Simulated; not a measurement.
# Na3B20: one candidate structure, part 3 of 3

Aim: relax Na3B20 from this start, structure listed in a database for this formula (Cmmm, No. 65), and see where it ends.

DFT PBE, scalar-relativistic, plane waves, PAW. The steps go on from the part before.

**4. Changing settings: mp_grid.grid [10, 10, 12], occupations.method tetrahedron, mixing.algorithm msr1, mixing.beta 0.5, width left out**

The input, input.yaml:

```yaml
crystal:
  lattice:
    - [2.8494220243, -9.3381298393, 0.0]
    - [2.8494220243, 9.3381298393, 0.0]
    - [0.0, 0.0, 4.1408066721]
  atoms:
    - { symbol: Na, position: [0.3638074358, 0.6361925642, 0.0] }
    - { symbol: Na, position: [0.6361925642, 0.3638074358, 0.0] }
    - { symbol: Na, position: [0.0, 0.0, 0.0] }
    - { symbol: B, position: [0.7440135594, 0.2559864406, 0.5] }
    - { symbol: B, position: [0.2559864406, 0.7440135594, 0.5] }
    - { symbol: B, position: [0.4312210915, 0.0264400536, 0.5] }
    - { symbol: B, position: [0.1740995157, 0.8259004843, 0.2080359888] }
    - { symbol: B, position: [0.8259004843, 0.1740995157, 0.2080359888] }
    - { symbol: B, position: [0.8259004843, 0.1740995157, 0.7919640112] }
    - { symbol: B, position: [0.1740995157, 0.8259004843, 0.7919640112] }
    - { symbol: B, position: [0.5, 0.5, 0.2010708073] }
    - { symbol: B, position: [0.5, 0.5, 0.7989291927] }
    - { symbol: B, position: [0.7027867423, 0.6088777765, 0.5] }
    - { symbol: B, position: [0.2972132577, 0.3911222235, 0.5] }
    - { symbol: B, position: [0.6088777765, 0.7027867423, 0.5] }
    - { symbol: B, position: [0.3911222235, 0.2972132577, 0.5] }
    - { symbol: B, position: [0.9655863247, 0.7348791859, 0.5] }
    - { symbol: B, position: [0.0344136753, 0.2651208141, 0.5] }
    - { symbol: B, position: [0.7348791859, 0.9655863247, 0.5] }
    - { symbol: B, position: [0.2651208141, 0.0344136753, 0.5] }
    - { symbol: B, position: [0.9735599464, 0.5687789085, 0.5] }
    - { symbol: B, position: [0.0264400536, 0.4312210915, 0.5] }
    - { symbol: B, position: [0.5687789085, 0.9735599464, 0.5] }
basis:
  ecutwfc: 420
kpoints:
  mp_grid: { grid: [10, 10, 12] }
hamiltonian:
  xc: pbe
scf:
  occupations: { method: tetrahedron }
  mixing: { algorithm: msr1, beta: 0.5 }
output:
  forces: true
  eigenvalues: true
  stress: true
```

Run with:

```bash
> dft run input.yaml --threads 4 --pin off --max-ram 10240MiB --backend cpu --events-out ev --progress --plain --runs-dir out
```

The log of the run, cut to the lines that bear on the results:

```text
Warning: output.forces, output.stress, relax.cell or npt_langevin: where a Kohn–Sham band that disperses or a degenerate level is filled in part under the method tetrahedron, the forces or the stress that this run publishes need not agree with its energy (scf.occupations.method in the [...]
Warning: RAYON_NUM_THREADS=4 ignored (pool sized by the plan → 4); use --threads N
[...]
Pseudopotentials: kind: paw
Pseudopotential: Na, paw, valence charge 9, recommended cutoff 420 eV (normal), Na.paw
Pseudopotential: B, paw, valence charge 3, recommended cutoff 420 eV (normal), B.paw
[...]
  atom   2  Na     0.00000000     0.01203997     0.00000000
  atom   3  Na     0.00000000     0.00000000     0.00000000
  atom   4  B      0.00000000    -0.01669984     0.00000000
  atom   5  B      0.00000000     0.01669984     0.00000000
  atom   6  B     -0.00582929    -0.01487103     0.00000000
  atom   7  B      0.00000000    -0.00068111    -0.00388043
  atom   8  B      0.00000000     0.00068111    -0.00388043
[...]
--- Stress (GPa, compression-positive) ---
       -0.238648       0.000000       0.000000
        0.000000       0.056312       0.000000
        0.000000       0.000000       0.192930
  P = ⅓ Tr σ = 0.0035 GPa (0.035 kbar)
--- Band table (eV; the first three rows and the last of 217) ---
[...]
```

It took 27 s on 4 threads of Intel Xeon 6975P-C (Granite Rapids), shared host; peak memory 2.3 GiB.

| run | ending | energy change | pressure (GPa) | gap (eV) | force (eV/Å) | cycles | time |
| --- | --- | --- | --- | --- | --- | --- | --- |
| step 3 | converged | 0 | 0.0 | 0.00 | 0.00 | - | 85 s |
| variant | converged | +0.1 meV/atom (σ→0) | 0.0 | 0.00 | 0.03 | 10 | 27 s |

Changing the k-point mesh, smearing and mixing moves the energy by +0.1 meV/atom (σ→0 values), and the largest force goes from 0.00 to 0.03 eV/Å. More than one kind of setting changed, and this run alone doesn't tell their shares apart.

**5. Results**

What follows sums up all 3 parts. Changes of volume or cell count from the first structure of part 1.

Formation energies count from the elements, computed with the same settings in runs not shown here.

```
                          quantity                                                                       value
               cell (conventional)  a = 5.699 Å, b = 18.676 Å, c = 4.141 Å, α = 90.00°, β = 90.00°, γ = 90.00°
                       space group                                                               Cmmm (No. 65)
                            volume                                                                9.58 Å³/atom
                   gap on the mesh                                                                none (metal)
formation energy from the elements                                                              -0.060 eV/atom
```

In words: The space group stayed Cmmm, and from the first guess the volume went from 9.48 to 9.58 Å³/atom. With -0.06 eV/atom it lies under the elements, which doesn't yet make it stable against other compounds of them.
